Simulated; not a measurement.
# In3GaN4: normal modes, part 3 of 4

This session takes In3GaN4 and sets out to relax the cell and get the zone-centre phonons.

DFT LDA, scalar-relativistic, plane waves, PAW.

## 4. Relaxing cell and atoms

The input, input.yaml:

```yaml
crystal:
  lattice:
    - [3.4147717435, 0.0, 0.0]
    - [-1.7073858717, 2.957279078, 0.0]
    - [0.0, 0.0, 11.1443162757]
  atoms:
    - { symbol: In, position: [0.0, 0.0, 0.749238912] }
    - { symbol: In, position: [0.3333333333, 0.6666666667, 0.0085800028] }
    - { symbol: In, position: [0.3333333333, 0.6666666667, 0.48971267] }
    - { symbol: Ga, position: [0.0, 0.0, 0.246892156] }
    - { symbol: "N", position: [0.0, 0.0, 0.0752830341] }
    - { symbol: "N", position: [0.0, 0.0, 0.5579060617] }
    - { symbol: "N", position: [0.3333333333, 0.6666666667, 0.2960057728] }
    - { symbol: "N", position: [0.3333333333, 0.6666666667, 0.8171793905] }
basis:
  ecutwfc: 420
kpoints:
  mp_grid: { grid: [12, 12, 4] }
hamiltonian:
  xc: lda
scf:
  occupations: { method: gaussian, width: 0.01 }
output:
  forces: true
  stress: true
  eigenvalues: true
relax:
  adjacent_minimum: "off"
  f_tol: 0.005
  max_steps: 80
  cell: { stress_tol: 0.05 }
```

Started as:

```
$ dft run input.yaml --threads 2 --pin off --max-ram 5120MiB --backend cpu --events-out ev --progress --plain --runs-dir out
```

What it wrote:

```text
Warning: RAYON_NUM_THREADS=2 ignored (pool sized by the plan → 2); use --threads N
Engine: dft, x86_64-unknown-linux-gnu
Pseudopotentials: kind: paw
Pseudopotential: In, paw, valence charge 13, recommended cutoff 420 eV (normal), In.paw
Pseudopotential: Ga, paw, valence charge 13, recommended cutoff 420 eV (normal), Ga.paw
Pseudopotential: N, paw, valence charge 5, recommended cutoff 420 eV (normal), N.paw
Functional definition: SPW92
  exchange = slater_x
  correlation = pw_c
Crystal: 8 atoms, lattice volume = 112.540 Å³
Basis set: ecut = 420 eV, 2173 PW (Γ)
Bands: 44, of which v1, the nominal top of the filled ones, is band 36 counted from 1 (35 counted from 0)
Symmetry: 6 space group operations
Space group: P3m1 (ITA 156), of the structure as read, at distance tolerance 4.8e-5 Å
k-points: 69 of 576 (time reversal used)
Non-local potential: In, projectors of the file, l = 0: 2, l = 1: 2, l = 2: 2, l = 3: 2
Non-local potential: Ga, projectors of the file, l = 0: 2, l = 1: 2, l = 2: 3, l = 3: 1
Non-local potential: N, projectors of the file, l = 0: 2, l = 1: 2, l = 2: 1
PAW form: soft (Blöchl's): semilocal exchange-correlation on the pseudo side does not see the compensation charge
PAW frozen core: In, regenerated for the run's functional, and the local potential with it (the file was generated under x = pbe(κ = 0.804, μ = 0.2195149727645171), c = pbe(β = 0.06672455060314922))
PAW frozen core: Ga, regenerated for the run's functional, and the local potential with it (the file was generated under x = pbe(κ = 0.804, μ = 0.2195149727645171), c = pbe(β = 0.06672455060314922))
PAW frozen core: N, regenerated for the run's functional, and the local potential with it (the file was generated under x = pbe(κ = 0.804, μ = 0.2195149727645171), c = pbe(β = 0.06672455060314922))
PAW one-centre angular grid: In, 590 points (default); XC on 64 Gauss nodes
PAW one-centre angular grid: Ga, 590 points (default); XC on 64 Gauss nodes
PAW one-centre angular grid: N, 110 points (default); XC on 64 Gauss nodes
Initial density: superposition of atomic densities (neutral atoms: chi_scale 0, normalization atom), corrected by the library's trained network
Initial wavefunctions: pseudopotential atomic-orbital guess
Functional: x = slater, c = lda
SCF iter   1: F=—  HF=-21574.861935 eV  |F-HF|=—  |Δ(HF+E_count)|=         —  Δρ=1.58e-2  dr2=2.92e-1  ethr=1.77e-3  ⟨swp⟩=6.9  Hψ=11721  notcnv=0
preconditioner: auto → LDOS  [metal: Δε(μ)=0.000 eV  Ē_g=15.150 eV  σ=0.010 eV  W_gap=0.00  n_scr=38 (ndim 8)  ℏωp=29.7 eV  f_vac=0.010  D(μ)=0.39/eV (n_scr^D=2)  β→1.0]
SCF iter   2: F=—  HF=-21574.956279 eV  |F-HF|=—  |Δ(HF+E_count)|=   9.43e-2  Δρ=2.37e-2  dr2=6.45e-1  ethr=4.05e-4  ⟨swp⟩=3.1  Hψ=6699  notcnv=0  defer=245
preconditioner: auto → Resta (q_TF=auto, 2.533 Å⁻¹)  ε∞=4.8  [insulator: Δε(μ)=0.287 eV  Ē_g=15.235 eV  σ=0.010 eV  W_gap=1.00  n_scr=38 (ndim 8)  ℏωp=29.7 eV  f_vac=0.005  D(μ)=0.00/eV (n_scr^D=0)  ε∞_Penn≈4.8  β→0.5]
SCF iter   3: F=—  HF=-21574.792640 eV  |F-HF|=—  |Δ(HF+E_count)|=   1.64e-1  Δρ=6.90e-3  dr2=5.08e-2  ethr=4.05e-4  ⟨swp⟩=2.2  Hψ=4081  notcnv=0  defer=245
SCF iter   4: F=—  HF=-21574.778884 eV  |F-HF|=—  |Δ(HF+E_count)|=   1.38e-2  Δρ=6.07e-4  dr2=2.62e-4  ethr=7.05e-5  ⟨swp⟩=2.6  Hψ=4146  notcnv=0  defer=247
SCF iter   5: F=—  HF=-21574.778874 eV  |F-HF|=—  |Δ(HF+E_count)|=   9.98e-6  Δρ=1.13e-4  dr2=1.67e-5  ethr=3.65e-7  ⟨swp⟩=2.1  Hψ=5236  notcnv=0  defer=247
SCF iter   6: F=—  HF=-21574.778869 eV  |F-HF|=—  |Δ(HF+E_count)|=   4.51e-6  Δρ=4.01e-5  dr2=2.82e-6  ethr=2.32e-8  ⟨swp⟩=2.0  Hψ=5436  notcnv=0  defer=247
SCF iter   7: F=—  HF=-21574.778868 eV  |F-HF|=—  |Δ(HF+E_count)|=   1.43e-6  Δρ=1.59e-5  dr2=5.45e-7  ethr=3.92e-9  ⟨swp⟩=2.0  Hψ=5208  notcnv=0  defer=247
SCF iter   8: F=-21574.778868 eV  HF=-21574.778868 eV  |F-HF|=9.68e-9  |Δ(HF+E_count)|=   1.48e-7  Δρ=3.45e-6  dr2=1.97e-8  ethr=1.39e-10  ⟨swp⟩=8.9  Hψ=13771  notcnv=0
SCF 1 converged in 8 iterations: F = -21574.778868 eV  dr2 = 1.97e-8
relax step   1: F+E_penalty+E_count = -21574.77886783 eV  Δ(F+E_penalty+E_count) = +0.000e0 eV  max|allowed force component| = 1.905e-2 eV/Å  Δτ_max = 0.0000 Å  P = -0.228 GPa  Ω = 112.540 Å³  (8 SCF iters, dr2 threshold 1.00e-7 eV, accepted)
Crystal: 8 atoms, lattice volume = 112.385 Å³
Initial density: handed on by an earlier stage of this run
Initial wavefunctions: those handed on with the density
iter 1 solved again at ethr=1.15e-7 eV; its pass at ethr=3.10e-3 eV (dr2=8.25e-5 eV) is discarded
SCF iter   1: F=—  HF=-21574.779504 eV  |F-HF|=—  |Δ(HF+E_count)|=         —  Δρ=2.62e-4  dr2=9.02e-5  ethr=1.15e-7  ⟨swp⟩=2.2  Hψ=13077  notcnv=0
preconditioner: auto → Resta (q_TF=auto, 2.533 Å⁻¹)  ε∞=4.8  [insulator: Δε(μ)=0.077 eV  Ē_g=15.213 eV  σ=0.010 eV  W_gap=1.00  n_scr=38 (ndim 8)  ℏωp=29.7 eV  f_vac=0.007  D(μ)=0.00/eV (n_scr^D=0)  ε∞_Penn≈4.8]
SCF iter   2: F=—  HF=-21574.779484 eV  |F-HF|=—  |Δ(HF+E_count)|=   2.02e-5  Δρ=9.51e-5  dr2=1.43e-5  ethr=1.15e-7  ⟨swp⟩=2.0  Hψ=3630  notcnv=0
SCF iter   3: F=—  HF=-21574.779480 eV  |F-HF|=—  |Δ(HF+E_count)|=   3.44e-6  Δρ=2.12e-5  dr2=4.93e-7  ethr=1.98e-8  ⟨swp⟩=2.0  Hψ=3836  notcnv=0
SCF iter   4: F=—  HF=-21574.779480 eV  |F-HF|=—  |Δ(HF+E_count)|=   1.27e-8  Δρ=1.06e-5  dr2=8.37e-8  ethr=6.85e-10  ⟨swp⟩=2.0  Hψ=5109  notcnv=0
iter 5 did not close the SCF: its close was put off for the readings that it lacked (scf_convergence_deferred on its scf_iter line)
SCF iter   5: F=-21574.779480 eV  HF=-21574.779480 eV  |F-HF|=8.59e-10  |Δ(HF+E_count)|=   9.64e-8  Δρ=2.52e-6  dr2=7.87e-9  ethr=1.16e-10  ⟨swp⟩=2.0  Hψ=5471  notcnv=0
SCF iter   6: F=-21574.779480 eV  HF=-21574.779480 eV  |F-HF|=3.60e-10  |Δ(HF+E_count)|=  5.38e-10  Δρ=5.62e-7  dr2=5.25e-10  ethr=1.09e-11  ⟨swp⟩=1.0  Hψ=8865  notcnv=0
SCF 2 converged in 6 iterations: F = -21574.779480 eV  dr2 = 5.25e-10
relax step   2: F+E_penalty+E_count = -21574.77948004 eV  Δ(F+E_penalty+E_count) = -6.122e-4 eV  max|allowed force component| = 1.549e-2 eV/Å  Δτ_max = 0.0011 Å  P = -0.006 GPa  Ω = 112.385 Å³  energy of the carried Pulay correction = +4.842e-4 eV  (6 SCF iters, dr2 threshold 1.90e-7 eV, accepted)
Crystal: 8 atoms, lattice volume = 112.378 Å³
iter 1 solved again at ethr=3.07e-9 eV; its pass at ethr=3.10e-3 eV (dr2=2.21e-6 eV) is discarded
SCF iter   1: F=—  HF=-21574.779512 eV  |F-HF|=—  |Δ(HF+E_count)|=         —  Δρ=4.62e-5  dr2=2.35e-6  ethr=3.07e-9  ⟨swp⟩=2.5  Hψ=13278  notcnv=0
preconditioner: auto → Resta (q_TF=auto, 2.533 Å⁻¹)  ε∞=4.8  [insulator: Δε(μ)=0.074 eV  Ē_g=15.213 eV  σ=0.010 eV  W_gap=1.00  n_scr=38 (ndim 8)  ℏωp=29.7 eV  f_vac=0.007  D(μ)=0.00/eV (n_scr^D=0)  ε∞_Penn≈4.8]
SCF iter   2: F=—  HF=-21574.779511 eV  |F-HF|=—  |Δ(HF+E_count)|=   5.43e-7  Δρ=2.14e-5  dr2=4.99e-7  ethr=3.07e-9  ⟨swp⟩=2.6  Hψ=5392  notcnv=0
SCF iter   3: F=—  HF=-21574.779511 eV  |F-HF|=—  |Δ(HF+E_count)|=   1.37e-7  Δρ=3.71e-6  dr2=1.83e-8  ethr=6.93e-10  ⟨swp⟩=2.1  Hψ=5161  notcnv=0
iter 4 did not close the SCF: its close was put off for the readings that it lacked (scf_convergence_deferred on its scf_iter line)
SCF iter   4: F=-21574.779511 eV  HF=-21574.779511 eV  |F-HF|=7.69e-9  |Δ(HF+E_count)|=   3.41e-9  Δρ=1.81e-6  dr2=4.31e-9  ethr=2.55e-11  ⟨swp⟩=2.0  Hψ=5424  notcnv=0
iter 5 did not close the SCF: its close was put off for the readings that it lacked (scf_convergence_deferred on its scf_iter line)
SCF iter   5: F=-21574.779511 eV  HF=-21574.779511 eV  |F-HF|=4.69e-10  |Δ(HF+E_count)|=   2.82e-9  Δρ=4.93e-7  dr2=7.02e-10  ethr=5.99e-12  ⟨swp⟩=2.0  Hψ=5129  notcnv=0
SCF iter   6: F=-21574.779511 eV  HF=-21574.779511 eV  |F-HF|=2.18e-11  |Δ(HF+E_count)|=  1.06e-10  Δρ=1.48e-7  dr2=3.57e-11  ethr=1.00e-12  ⟨swp⟩=1.6  Hψ=8779  notcnv=0
SCF 3 converged in 6 iterations: F = -21574.779511 eV  dr2 = 3.57e-11
relax step   3: F+E_penalty+E_count = -21574.77951088 eV  Δ(F+E_penalty+E_count) = -3.084e-5 eV  max|allowed force component| = 5.794e-3 eV/Å  Δτ_max = 0.0006 Å  P = +0.003 GPa  Ω = 112.378 Å³  energy of the carried Pulay correction = +5.070e-4 eV  (6 SCF iters, dr2 threshold 1.50e-8 eV, accepted)
Crystal: 8 atoms, lattice volume = 112.381 Å³
iter 1 solved again at ethr=6.19e-10 eV; its pass at ethr=3.10e-3 eV (dr2=4.46e-7 eV) is discarded
SCF iter   1: F=—  HF=-21574.779502 eV  |F-HF|=—  |Δ(HF+E_count)|=         —  Δρ=2.55e-5  dr2=4.61e-7  ethr=6.19e-10  ⟨swp⟩=2.0  Hψ=11468  notcnv=0
SCF iter   2: F=—  HF=-21574.779502 eV  |F-HF|=—  |Δ(HF+E_count)|=   1.25e-7  Δρ=1.26e-5  dr2=1.37e-7  ethr=6.19e-10  ⟨swp⟩=2.0  Hψ=5454  notcnv=0
SCF iter   3: F=—  HF=-21574.779502 eV  |F-HF|=—  |Δ(HF+E_count)|=   3.84e-8  Δρ=1.72e-6  dr2=8.45e-9  ethr=1.90e-10  ⟨swp⟩=2.0  Hψ=5324  notcnv=0
SCF iter   4: F=—  HF=-21574.779502 eV  |F-HF|=—  |Δ(HF+E_count)|=   1.61e-9  Δρ=1.16e-6  dr2=1.68e-9  ethr=1.17e-11  ⟨swp⟩=2.0  Hψ=5462  notcnv=0
iter 5 did not close the SCF: its close was put off for the readings that it lacked (scf_convergence_deferred on its scf_iter line)
SCF iter   5: F=-21574.779502 eV  HF=-21574.779502 eV  |F-HF|=1.27e-10  |Δ(HF+E_count)|=   1.32e-9  Δρ=3.01e-7  dr2=1.85e-10  ethr=2.33e-12  ⟨swp⟩=2.0  Hψ=5427  notcnv=0
SCF iter   6: F=-21574.779502 eV  HF=-21574.779502 eV  |F-HF|=7.28e-12  |Δ(HF+E_count)|=  2.18e-11  Δρ=1.07e-7  dr2=1.93e-11  ethr=1.00e-12  ⟨swp⟩=2.1  Hψ=9131  notcnv=0
SCF 4 converged in 6 iterations: F = -21574.779502 eV  dr2 = 1.93e-11
relax step   4: F+E_penalty+E_count = -21574.77950220 eV  Δ(F+E_penalty+E_count) = +8.682e-6 eV  max|allowed force component| = 2.020e-3 eV/Å  Δτ_max = 0.0003 Å  P = -0.000 GPa  Ω = 112.381 Å³  energy of the carried Pulay correction = +4.967e-4 eV  (6 SCF iters, dr2 threshold 2.10e-9 eV, accepted)
Initial wavefunctions: pseudopotential atomic-orbital guess (no wavefunctions were taken with the density)
iter 1 solved again at ethr=2.50e-8 eV; its pass at ethr=3.10e-3 eV (dr2=1.80e-5 eV) is discarded
SCF iter   1: F=—  HF=-21574.779052 eV  |F-HF|=—  |Δ(HF+E_count)|=         —  Δρ=7.75e-6  dr2=1.07e-8  ethr=2.50e-8  ⟨swp⟩=3.9  Hψ=21427  notcnv=0
SCF iter   2: F=—  HF=-21574.779052 eV  |F-HF|=—  |Δ(HF+E_count)|=   6.19e-7  Δρ=3.84e-6  dr2=2.14e-9  ethr=1.49e-11  ⟨swp⟩=2.9  Hψ=5695  notcnv=0
SCF iter   3: F=—  HF=-21574.779052 eV  |F-HF|=—  |Δ(HF+E_count)|=   1.43e-9  Δρ=5.54e-7  dr2=1.04e-10  ethr=2.98e-12  ⟨swp⟩=2.0  Hψ=5520  notcnv=0
iter 4 did not close the SCF: its close was put off for the readings that it lacked (scf_convergence_deferred on its scf_iter line)
SCF iter   4: F=-21574.779052 eV  HF=-21574.779052 eV  |F-HF|=3.64e-11  |Δ(HF+E_count)|=  2.18e-11  Δρ=2.03e-7  dr2=2.14e-11  ethr=1.00e-12  ⟨swp⟩=2.0  Hψ=3728  notcnv=0
iter 5 did not close the SCF: its close was put off for the readings that it lacked (scf_convergence_deferred on its scf_iter line)
SCF iter   5: F=-21574.779052 eV  HF=-21574.779052 eV  |F-HF|=7.28e-12  |Δ(HF+E_count)|=  1.46e-11  Δρ=5.90e-8  dr2=1.54e-12  ethr=1.00e-12  ⟨swp⟩=1.0  Hψ=3036  notcnv=0
iter 6 did not close the SCF: its close was put off for the readings that it lacked (scf_convergence_deferred on its scf_iter line)
SCF iter   6: F=-21574.779052 eV  HF=-21574.779052 eV  |F-HF|=3.64e-12  |Δ(HF+E_count)|=  3.64e-12  Δρ=1.43e-8  dr2=1.33e-13  ethr=1.00e-12  ⟨swp⟩=1.0  Hψ=3036  notcnv=0
iter 7 did not close the SCF: its close was put off for the readings that it lacked (scf_convergence_deferred on its scf_iter line)
SCF iter   7: F=-21574.779052 eV  HF=-21574.779052 eV  |F-HF|=7.28e-12  |Δ(HF+E_count)|=  3.64e-12  Δρ=2.77e-9  dr2=1.01e-14  ethr=1.00e-12  ⟨swp⟩=1.0  Hψ=3036  notcnv=0
SCF iter   8: F=-21574.779052 eV  HF=-21574.779052 eV  |F-HF|=3.64e-12  |Δ(HF+E_count)|=  1.09e-11  Δρ=5.85e-10  dr2=8.61e-16  ethr=1.00e-12  ⟨swp⟩=1.0  Hψ=6348  notcnv=0
SCF 5 converged in 8 iterations: F = -21574.779052 eV  dr2 = 8.61e-16
relax step   5: F+E_penalty+E_count = -21574.77905225 eV  Δ(F+E_penalty+E_count) = +4.499e-4 eV  max|allowed force component| = 2.020e-3 eV/Å  Δτ_max = 0.0000 Å  P = -0.006 GPa  Ω = 112.381 Å³  stress off target by 6.54e-3 GPa  SCF on the basis re-selected at this cell (its energy is not comparable with the rows above)  (8 SCF iters)
basis re-selected at this cell: Δ(F+E_penalty+E_count) = +4.499e-4 eV, ΔP = -0.005 GPa vs the last step (what re-selecting the basis moved, of the pressure what is left beyond the Pulay correction that the steps carried, after the strain that the cell walked since its last selection, with what the two solves' SCF thresholds leave and, on support functions, any second-order correction that the steps lacked; it is no measure of the basis error at this ecutwfc). This SCF's stress stands 6.54e-3 GPa from its target on what of the cell is left free (relax.cell.stress_tol is 5.00e-2 GPa) and its largest allowed force component is 2.02e-3 eV/Å (relax.f_tol is 5.00e-3 eV/Å): within both
SCF converged after 8 iterations
Free energy (F): -21574.779052 eV
Harris-Foulkes:  -21574.779052 eV  (|F-HF|=3.64e-12)
Internal energy: -21574.779052 eV  (E = F + TS)
E sigma→0 (E₀):  -21574.779052 eV
Fermi energy:    9.780928 eV
--- Per-component energies (eV) ---
  E_band       = -8.299434
  E_kinetic    = 1371.717584
  E_local      = -5775.790560  (includes V_loc(G=0)·N_el)
  E_nonlocal   = 1735.993298
  E_hartree    = 2374.005359
  E_xc         = -943.878291
  E_vxc        = -662.181850  (∫ρ·V_xc dr)
  E_paw        = -14445.098578  (= ΣΔE_a)
  E_vpaw       = -1426.048916  (= ΣTr[D̂ρ^β])
  E_aug_tail   = 0.000293  (compensation charges beyond the density's cutoff)
  E_ewald      = -5894.630423
  E_core_change = 2.902265  (= ΣΔE_core)
  E_smearing   = -0.000000  (= −TS)
  E_closure    = -0.000000  (closes the sum)
  Σ components = -21574.779052   (vs F -21574.779052, Δ=0.00e0)
--- Forces (eV/Å), atoms counted from 1 ---
  atom   1  In     0.00000000     0.00000000    -0.00104467
  atom   2  In    -0.00000000     0.00000000    -0.00024050
  atom   3  In    -0.00000000     0.00000000    -0.00085544
  atom   4  Ga     0.00000000     0.00000000     0.00201983
  atom   5  N     -0.00000000     0.00000000    -0.00095380
  atom   6  N     -0.00000000     0.00000000     0.00097274
  atom   7  N     -0.00000000    -0.00000000    -0.00062547
  atom   8  N     -0.00000000     0.00000000     0.00072509
  max |Σ_I F_I| component: 2.22e-6 eV/Å
--- Stress (GPa, compression-positive) ---
       -0.006543      -0.000000      -0.000000
       -0.000000      -0.006543       0.000000
       -0.000000      -0.000000      -0.004375
  P = ⅓ Tr σ = -0.0058 GPa (-0.058 kbar)
--- Band table (eV; the first three rows and the last of 69) ---
  k-point 0: bands = ["-5.4587", "-5.2524", "-5.2039", "-5.1454", "-4.1423", "-4.1423", "-4.0006", "-4.0006", "-3.9045", "-3.6970", "-3.6970", "-3.6327", "-3.6327", "-3.5805", "-3.5805", "-3.3034", "-3.3034", "-3.2246", "-3.2246", "-3.2113", "-3.1555", "-3.1555", "-3.0580", "-1.6343", "3.2511", "5.8707", "6.1577", "8.4394", "8.4394", "9.1572", "9.1572", "9.3223", "9.3223", "9.5101", "9.7434", "9.7434", "9.8176", "12.1287", "12.4712", "12.8888", "16.4031", "16.5714", "17.7233", "18.2808"]
  k-point 1: bands = ["-5.4536", "-5.2446", "-5.2085", "-5.1527", "-4.1424", "-4.1424", "-4.0007", "-4.0007", "-3.8830", "-3.6966", "-3.6966", "-3.6332", "-3.6332", "-3.5803", "-3.5803", "-3.4628", "-3.3039", "-3.3039", "-3.2241", "-3.2241", "-3.1556", "-3.1556", "-2.6953", "-1.8011", "3.5044", "5.0397", "6.9868", "8.4470", "8.4470", "8.8220", "9.0848", "9.0848", "9.4147", "9.4147", "9.7142", "9.7142", "10.4669", "11.8171", "12.5094", "12.9697", "16.2492", "16.8616", "17.7768", "18.2769"]
  k-point 2: bands = ["-5.4485", "-5.2335", "-5.2148", "-5.1616", "-4.1424", "-4.1424", "-4.0007", "-4.0007", "-3.8497", "-3.6962", "-3.6962", "-3.6336", "-3.6336", "-3.5974", "-3.5801", "-3.5801", "-3.3045", "-3.3045", "-3.2236", "-3.2236", "-3.1556", "-3.1556", "-2.2860", "-2.1419", "4.1136", "4.2129", "7.7510", "8.1091", "8.4554", "8.4554", "9.0369", "9.0369", "9.4973", "9.4973", "9.6706", "9.6706", "11.1132", "11.2811", "12.5223", "13.0312", "16.1887", "17.0581", "17.9034", "18.2730"]
  k-point 68: bands = ["-5.3990", "-5.2877", "-5.2392", "-5.0397", "-4.0864", "-4.0322", "-3.9941", "-3.9663", "-3.6346", "-3.5801", "-3.4669", "-3.4580", "-3.3790", "-3.3696", "-3.3423", "-3.3125", "-3.2521", "-3.2506", "-3.2483", "-3.2324", "-1.8724", "-1.0807", "-0.8988", "-0.8437", "3.8481", "4.4354", "4.5718", "4.6039", "5.0574", "5.4199", "6.8670", "6.9845", "7.4548", "7.5710", "7.6063", "7.9190", "14.7193", "15.0431", "15.1939", "15.4394", "15.5415", "15.9259", "16.3701", "16.6618"]
--- Relaxed structure (4 steps of the walk, 4 accepted, 1 SCFs on fresh bases) ---
  F+E_penalty+E_count = -21574.77905225 eV   max|allowed force component| = 2.020e-3 eV/Å   (the final SCF, on the basis selected at the relaxed cell)
  cell:  # Å, volume = 112.3808 Å³
    - [3.413017029241805, -2.8852595555957432e-11, 2.2702922909941824e-35]
    - [-1.706508514595915, 2.9557594508867253, 1.5615531780224913e-33]
    - [7.409237643592924e-35, 5.927390114874339e-33, 11.139986966139967]
  atoms:
    - { symbol: In, position: [-7.674845347216703e-34, -2.7755575615628914e-17, 0.7492086702929124] }
    - { symbol: In, position: [0.3333333333333333, 0.6666666666666665, 0.008518255479961018] }
    - { symbol: In, position: [0.3333333333333333, 0.6666666666666665, 0.4896588265004431] }
    - { symbol: Ga, position: [-2.5288319650611343e-34, -2.7755575615628914e-17, 0.2468613696072395] }
    - { symbol: N, position: [-7.719885082807457e-35, -2.7755575615628914e-17, 0.0753605392166211] }
    - { symbol: N, position: [-5.715049305898313e-34, -2.7755575615628914e-17, 0.5578958659646863] }
    - { symbol: N, position: [0.3333333333333333, 0.6666666666666665, 0.2960929268316784] }
    - { symbol: N, position: [0.3333333333333333, 0.6666666666666665, 0.817201546006458] }
```

Run time: 80 s. Hardware: 2 threads of Intel Xeon Platinum 8259CL at 2.50GHz (Skylake/Cascade Lake), shared host; peak memory 0.62 GiB.

Step by step:

```
step  E - E(step 1) (eV/cell)  largest force component (eV/Å)  pressure (GPa)  volume (Å³)
   1                   0.0000                          0.0190           -0.23       112.54
   2                  -0.0006                          0.0155           -0.01       112.38
   3                  -0.0006                          0.0058            0.00       112.38
   4                  -0.0006                          0.0020            0.00       112.38
   5                  -0.0002                          0.0020           -0.01       112.38
```

Step 1 is the start. Step 5 repeats the geometry before it on a plane-wave basis chosen anew for that cell, so its energy need not be comparable with the rows above.

|  | before | after | change |
| --- | --- | --- | --- |
| a (Å) | 3.415 | 3.413 | -0.1 % |
| b (Å) | 3.415 | 3.413 | -0.1 % |
| c (Å) | 11.144 | 11.140 | 0.0 % |
| volume (Å³/atom) | 14.07 | 14.05 | -0.1 % |
| shortest distance (Å) | 1.912 | 1.911 | -0.1 % |
| space group (0.01 Å) | P3m1 | P3m1 | same |

Forces and stress were held to the start's 6 operations: a distortion of lower symmetry was not tested.

[end of part 3 of 4]
